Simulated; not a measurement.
# C₅H₆F₂: one molecule under many settings

How do the results and run time of C₅H₆F₂ respond when the settings are drawn wide?

Computed with an electronic-structure code, Gaussian basis. Level: the settings change from run to run.

## Step 1: The molecule

An earlier PBE0-D4 in a triple-zeta def2 set relaxation fixed the geometry.

SMILES `FC1=CCC(F)C1`, 13 atoms, charge 0, spin multiplicity 1.

Atoms are counted from 1 here; the program's logs count them from 0.

Bond lengths: F1–C2 1.331 Å, C2–C3 1.324 Å, C2–C7 1.489 Å, C3–C4 1.498 Å, C3–H8 1.081 Å, C4–C5 1.535 Å, C4–H9 1.096 Å, C4–H10 1.093 Å, C5–F6 1.389 Å, C5–C7 1.528 Å, C5–H11 1.092 Å, C7–H12 1.093 Å, C7–H13 1.095 Å. Angles: F1–C2–C3 126.0°, F1–C2–C7 119.2°, C3–C2–C7 114.8°, C2–C3–C4 109.6°, C2–C3–H8 125.4°, C4–C3–H8 125.0°, C3–C4–C5 104.0°, C3–C4–H9 111.7°, C3–C4–H10 113.8°, C5–C4–H9 111.0°, C5–C4–H10 109.3°, H9–C4–H10 107.0°, C4–C5–F6 108.8°, C4–C5–C7 106.4°, C4–C5–H11 113.2°, F6–C5–C7 108.6°, F6–C5–H11 106.5°, C7–C5–H11 113.3° and more.

## Step 2: B97/aug-cc-pVDZ

Set apart from the defaults: charge -1, multiplicity 2, atoms shaken by 0.08 Å, high accuracy.

Input file in.yaml:

```yaml
crystal:
  periodic: [false, false, false]
  atoms:
    - {symbol: F, position_ang: [-2.242170, 0.247594, -1.437959]}
    - {symbol: C, position_ang: [-1.096322, 0.020652, -0.676355]}
    - {symbol: C, position_ang: [-0.579973, -1.123192, -0.164858]}
    - {symbol: C, position_ang: [0.756579, -0.870138, 0.360349]}
    - {symbol: C, position_ang: [0.869388, 0.475490, 0.717654]}
    - {symbol: F, position_ang: [0.305844, 0.828499, 1.768044]}
    - {symbol: C, position_ang: [-0.070585, 1.184279, -0.400666]}
    - {symbol: H, position_ang: [-1.121700, -2.173429, -0.329142]}
    - {symbol: H, position_ang: [1.574956, -1.433842, -0.173836]}
    - {symbol: H, position_ang: [0.581938, -1.376953, 1.453847]}
    - {symbol: H, position_ang: [1.827278, 0.938730, 0.568967]}
    - {symbol: H, position_ang: [-0.744207, 2.079267, 0.162077]}
    - {symbol: H, position_ang: [0.235905, 1.587989, -1.363303]}
basis:
  gaussian: {orbitals: aug-cc-pVDZ}
total_charge: -1
magnetization: {spin_polarized: true, initial_magnetization: 1}
hamiltonian: {xc: {name: B97}}
accuracy: high
output: {forces: true}
```

On the command line:

```sh
$ dft run in.yaml --threads 4 --pin off --events-out ev --progress --plain --max-ram 11315MiB
```

Log, cut to the lines that bear on the results:

```text
Functional definition: B97
  name "B97"
  cite "Becke, J. Chem. Phys. 107, 8554 (1997) doi:10.1063/1.475007"
[...]
      + integral(e_c_pw_opposite_spin*poly(b97_u_opposite, cos0, cos1, cos2))
4224 factors; integrals over basis functions are off by at most 3.5e-9 eV
[...]
mean field -10710.64042605 eV, -393.6087757244 hartree, gradient 5.8e-8 eV, S^2 0.750280; 10 other end points of the search recorded, 0 dependent functions left out
[...]
reference -10710.64043381 eV, -393.6087760097 hartree; 28, 27 occupied and 187, 188 virtual orbitals, 4224 factors
Total energy: -10710.64043381 eV, -393.6087760097 hartree
Atom 0 at    -2.242170     0.247594    -1.437959 Å, force     1.068023    -0.428314     1.079426 eV/Å
Atom 1 at    -1.096322     0.020652    -0.676355 Å, force     1.468506     0.672809     0.059852 eV/Å
Atom 2 at    -0.579973    -1.123192    -0.164858 Å, force    -3.814674    -1.545785    -3.106369 eV/Å
Atom 3 at     0.756579    -0.870138     0.360349 Å, force    -0.045411    -7.069002     3.545330 eV/Å
Atom 4 at     0.869388     0.475490     0.717654 Å, force     1.560692     4.306731    -8.356180 eV/Å
Atom 5 at     0.305844     0.828499     1.768044 Å, force    -2.667573     1.382329     7.576485 eV/Å
Atom 6 at    -0.070585     1.184279    -0.400666 Å, force    -4.049640     1.215330     1.028238 eV/Å
Atom 7 at    -1.121700    -2.173429    -0.329142 Å, force     1.429630     2.085465     0.603264 eV/Å
Atom 8 at     1.574956    -1.433842    -0.173836 Å, force    -0.400842     0.753998     0.444690 eV/Å
Atom 9 at     0.581938    -1.376953     1.453847 Å, force     1.393652     0.290672    -1.781542 eV/Å
Atom 10 at     1.827278     0.938730     0.568967 Å, force     1.288615     0.079239     0.407821 eV/Å
Atom 11 at    -0.744207     2.079267     0.162077 Å, force     1.937920    -1.897068    -1.319484 eV/Å
Atom 12 at     0.235905     1.587989    -1.363303 Å, force     0.831101     0.153597    -0.181530 eV/Å
Dipole moment:    -1.233937     0.861351     0.553495 e Å
```

Run time: 5.7 min. Hardware: 4 threads of Arm Neoverse V2, shared host; peak memory 2.7 GiB.

Largest force 9.529 eV/Å, ⟨S²⟩ 0.750.

## Step 3: B2PLYP/def2-mTZVPP

Options: charge +1, multiplicity 2, high accuracy.

Input file in.yaml:

```yaml
crystal:
  periodic: [false, false, false]
  atoms:
    - {symbol: F, position_ang: [-2.190887, 0.178875, -1.452939]}
    - {symbol: C, position_ang: [-1.084251, -0.019304, -0.740618]}
    - {symbol: C, position_ang: [-0.643233, -1.184951, -0.294832]}
    - {symbol: C, position_ang: [0.653580, -0.988343, 0.429451]}
    - {symbol: C, position_ang: [0.762936, 0.533869, 0.589908]}
    - {symbol: F, position_ang: [0.352361, 0.879241, 1.871565]}
    - {symbol: C, position_ang: [-0.212319, 1.143584, -0.415352]}
    - {symbol: H, position_ang: [-1.127000, -2.139005, -0.451531]}
    - {symbol: H, position_ang: [1.501168, -1.385389, -0.141067]}
    - {symbol: H, position_ang: [0.683214, -1.458808, 1.415720]}
    - {symbol: H, position_ang: [1.783317, 0.906454, 0.481184]}
    - {symbol: H, position_ang: [-0.756262, 1.979005, 0.032025]}
    - {symbol: H, position_ang: [0.297876, 1.519872, -1.308716]}
basis:
  gaussian: {orbitals: def2-mTZVPP}
total_charge: 1
magnetization: {spin_polarized: true, initial_magnetization: 1}
hamiltonian: {xc: {name: B2PLYP}}
accuracy: high
```

Same command.

Log, cut to the lines that bear on the results:

```text
Functional definition: B2PLYP
  name "B2PLYP"
  cite "Grimme, J. Chem. Phys. 124, 034108 (2006) doi:10.1063/1.2148954"
  cite "Becke, Phys. Rev. A 38, 3098 (1988) doi:10.1103/PhysRevA.38.3098"
  cite "Lee, Yang & Parr, Phys. Rev. B 37, 785 (1988) doi:10.1103/PhysRevB.37.785"
[...]
3808 factors; integrals over basis functions are off by at most 2.4e-8 eV
[...]
mean field -10691.64561262 eV, -392.9107292063 hartree, gradient 5.2e-8 eV, S^2 0.753715; 0 other end points of the search recorded, 0 dependent functions left out
7 core orbitals not correlated: weight in the atoms' cores, before any rotation towards them, 1.000 or more for the frozen orbitals, at most 0.000 for the correlated occupied ones
reference -10691.64563848 eV, -392.9107301565 hartree; 20, 19 occupied and 146, 147 virtual orbitals, 3808 factors
second order -35.78546371 eV of doubles, -0.00000000 eV of singles
Total energy: -10701.30771368 eV, -393.2658048709 hartree
```

Run time: 15 s. Hardware: 4 threads of Arm Neoverse V2, shared host; peak memory 1.3 GiB.

⟨S²⟩ 0.754.

## Step 4: RPBE/def2-SVP

This run has density fitting with def2-universal-jkfit, a grid of angular degree 11, relativity set to none, the search for lower states set to full.

in.yaml: that of step 3 with these lines changed.

```diff
@@ -17,6 +17,5 @@
 basis:
-  gaussian: {orbitals: def2-mTZVPP}
-total_charge: 1
-magnetization: {spin_polarized: true, initial_magnetization: 1}
-hamiltonian: {xc: {name: B2PLYP}}
-accuracy: high
+  gaussian: {orbitals: def2-SVP, fitting: {mean_field: def2-universal-jkfit}, final_grid: {core_spheres: 5, valence_spheres: 4, degree: 11}}
+hamiltonian: {xc: {name: RPBE}, pseudopotentials: {relativity: none}}
+scf: {lower_state_search: full}
+output: {forces: true}
```

Same command.

Log, cut to the lines that bear on the results:

```text
Functional definition: RPBE
  name "RPBE"
  cite "Hammer, Hansen & Nørskov, Phys. Rev. B 59, 7413 (1999) doi:10.1103/PhysRevB.59.7413"
  cite "Perdew, Burke & Ernzerhof, Phys. Rev. Lett. 77, 3865 (1996) doi:10.1103/PhysRevLett.77.3865"
[...]
637 factors; integrals over basis functions are off by at most 2.2e-1 eV
[...]
mean field -10707.51842504 eV, -393.4940443036 hartree, gradient 3.0e-5 eV, S^2 0.000000; 0 other end points of the search recorded, 0 dependent functions left out
[...]
reference -10707.51843766 eV, -393.4940447672 hartree; 27, 27 occupied and 101, 101 virtual orbitals, 637 factors
Total energy: -10707.51843766 eV, -393.4940447672 hartree
Atom 0 at    -2.190887     0.178875    -1.452939 Å, force    -0.682887     0.187369    -0.347373 eV/Å
Atom 1 at    -1.084251    -0.019304    -0.740618 Å, force    -0.415166     0.803834    -0.450484 eV/Å
[...]
Atom 3 at     0.653580    -0.988343     0.429451 Å, force     0.043016    -0.187634    -0.098906 eV/Å
Atom 4 at     0.762936     0.533869     0.589908 Å, force    -0.058065     0.052534     0.406942 eV/Å
Atom 5 at     0.352361     0.879241     1.871565 Å, force    -0.266108     0.145144     0.662125 eV/Å
Atom 6 at    -0.212319     1.143584    -0.415352 Å, force     0.167740    -0.430207     0.029757 eV/Å
Atom 7 at    -1.127000    -2.139005    -0.451531 Å, force    -0.285758    -0.608344    -0.090384 eV/Å
Atom 8 at     1.501168    -1.385389    -0.141067 Å, force     0.452861    -0.221592    -0.352778 eV/Å
Atom 9 at     0.683214    -1.458808     1.415720 Å, force     0.098857    -0.141176     0.562995 eV/Å
Atom 10 at     1.783317     0.906454     0.481184 Å, force     0.619903     0.339548    -0.264681 eV/Å
Atom 11 at    -0.756262     1.979005     0.032025 Å, force    -0.226674     0.705720     0.142073 eV/Å
Atom 12 at     0.297876     1.519872    -1.308716 Å, force     0.243247     0.218338    -0.451719 eV/Å
Dipole moment:     0.282580    -0.065712    -0.178391 e Å
```

It took 0.55 s on 4 threads of Arm Neoverse V2, shared host.

Largest force 1.011 eV/Å, dipole 1.64 D.

## Step 5: r2SCAN0/aug-cc-pVDZ

in.yaml: that of step 4 with these lines changed.

```diff
@@ -17,5 +17,4 @@
 basis:
-  gaussian: {orbitals: def2-SVP, fitting: {mean_field: def2-universal-jkfit}, final_grid: {core_spheres: 5, valence_spheres: 4, degree: 11}}
-hamiltonian: {xc: {name: RPBE}, pseudopotentials: {relativity: none}}
-scf: {lower_state_search: full}
+  gaussian: {orbitals: aug-cc-pVDZ}
+hamiltonian: {xc: {name: r2SCAN0}}
 output: {forces: true}
```

Launched as before.

Log, cut to the lines that bear on the results:

```text
Functional definition: r2SCAN0
  name "r2SCAN0"
  cite "Bursch, Neugebauer, Ehlert & Grimme, J. Chem. Phys. 156, 134105 (2022) doi:10.1063/5.0086040"
  cite "Furness, Kaplan, Ning, Perdew & Sun, J. Phys. Chem. Lett. 11, 8208 (2020) doi:10.1021/acs.jpclett.0c02405"
  cite "Furness, Kaplan, Ning, Perdew & Sun, J. Phys. Chem. Lett. 11, 9248 (2020) doi:10.1021/acs.jpclett.0c03077"
  parent r2scan
[...]
1902 factors; their error is unknown
[...]
mean field -10710.71184902 eV, -393.6114004703 hartree, gradient 2.4e-5 eV, S^2 0.000000; 0 other end points of the search recorded, 0 dependent functions left out
[...]
reference -10710.71187597 eV, -393.6114014608 hartree; 27, 27 occupied and 188, 188 virtual orbitals, 1902 factors
Total energy: -10710.71187597 eV, -393.6114014608 hartree
Atom 0 at    -2.190887     0.178875    -1.452939 Å, force    -0.215323     0.040964    -0.145900 eV/Å
[...]
Atom 3 at     0.653580    -0.988343     0.429451 Å, force     0.016880     0.019851     0.041197 eV/Å
Atom 4 at     0.762936     0.533869     0.589908 Å, force     0.068145    -0.076329    -0.260191 eV/Å
Atom 5 at     0.352361     0.879241     1.871565 Å, force    -0.080013     0.041051     0.185180 eV/Å
Atom 6 at    -0.212319     1.143584    -0.415352 Å, force    -0.024578     0.044345     0.020900 eV/Å
Atom 7 at    -1.127000    -2.139005    -0.451531 Å, force    -0.048685    -0.088098    -0.016089 eV/Å
Atom 8 at     1.501168    -1.385389    -0.141067 Å, force     0.042850    -0.005009    -0.034545 eV/Å
Atom 9 at     0.683214    -1.458808     1.415720 Å, force    -0.008586    -0.009210     0.051091 eV/Å
Atom 10 at     1.783317     0.906454     0.481184 Å, force     0.051343     0.030912     0.022097 eV/Å
Atom 11 at    -0.756262     1.979005     0.032025 Å, force    -0.027861     0.029481     0.030907 eV/Å
Atom 12 at     0.297876     1.519872    -1.308716 Å, force     0.031210     0.006434    -0.043597 eV/Å
Dipole moment:     0.371628    -0.101400    -0.190338 e Å
```

It took 7 s on 4 threads of Arm Neoverse V2, shared host; peak memory 0.77 GiB.

Largest force 0.280 eV/Å, dipole 2.06 D.

## Step 6: CAM-B3LYP/6-31G

Set apart from the defaults: atoms shaken by 0.08 Å, density fitting with def2-universal-jkfit, a point charge of 1.00 e beside it, high accuracy.

Input file in.yaml:

```yaml
crystal:
  periodic: [false, false, false]
  atoms:
    - {symbol: F, position_ang: [-2.308833, 0.168416, -1.361696]}
    - {symbol: C, position_ang: [-1.110942, -0.102666, -0.818209]}
    - {symbol: C, position_ang: [-0.731523, -1.114985, -0.465657]}
    - {symbol: C, position_ang: [0.606407, -1.009909, 0.416860]}
    - {symbol: C, position_ang: [0.716390, 0.579801, 0.574966]}
    - {symbol: F, position_ang: [0.358971, 0.948673, 1.888075]}
    - {symbol: C, position_ang: [-0.197936, 1.116088, -0.406347]}
    - {symbol: H, position_ang: [-1.061797, -2.291089, -0.433890]}
    - {symbol: H, position_ang: [1.378434, -1.356776, -0.166718]}
    - {symbol: H, position_ang: [0.663102, -1.434748, 1.275141]}
    - {symbol: H, position_ang: [1.594208, 0.860263, 0.489476]}
    - {symbol: H, position_ang: [-0.728549, 2.076421, 0.075777]}
    - {symbol: H, position_ang: [0.218418, 1.508985, -1.245206]}
basis:
  gaussian: {orbitals: 6-31G, fitting: {mean_field: def2-universal-jkfit}, point_charges: [{charge: 1.00, position_ang: [5.321, -0.416, 0.393]}]}
hamiltonian: {xc: {name: CAM-B3LYP}}
accuracy: high
```

The command is unchanged.

Log, cut to the lines that bear on the results:

```text
Functional definition: CAM-B3LYP
  name "CAM-B3LYP"
  cite "Yanai, Tew & Handy, Chem. Phys. Lett. 393, 51 (2004) doi:10.1016/j.cplett.2004.06.011"
  cite "Iikura, Tsuneda, Yanai & Hirao, J. Chem. Phys. 115, 3540 (2001) doi:10.1063/1.1383587"
  cite "Becke, Phys. Rev. A 38, 3098 (1988) doi:10.1103/PhysRevA.38.3098"
  cite "Lee, Yang & Parr, Phys. Rev. B 37, 785 (1988) doi:10.1103/PhysRevB.37.785"
  cite "Vosko, Wilk & Nusair, Can. J. Phys. 58, 1200 (1980) doi:10.1139/p80-159"
[...]
  # Exact exchange under (alpha + beta erf(omega r))/r, Becke's under what is left of 1/r.
[...]
637 factors; integrals over basis functions are off by at most 5.6e-2 eV
637 factors; integrals over basis functions are off by at most 8.9e-9 eV
[...]
mean field -10704.64435930 eV, -393.3884243357 hartree, gradient 6.2e-8 eV, S^2 0.000000; 0 other end points of the search recorded, 0 dependent functions left out
reference -10704.64437607 eV, -393.3884249520 hartree; 27, 27 occupied and 48, 48 virtual orbitals, 637 factors
Total energy: -10704.64437607 eV, -393.3884249520 hartree
```

Wall time 1.7 s (4 threads of Arm Neoverse V2, shared host).

(Continued in part 2 of 2.)
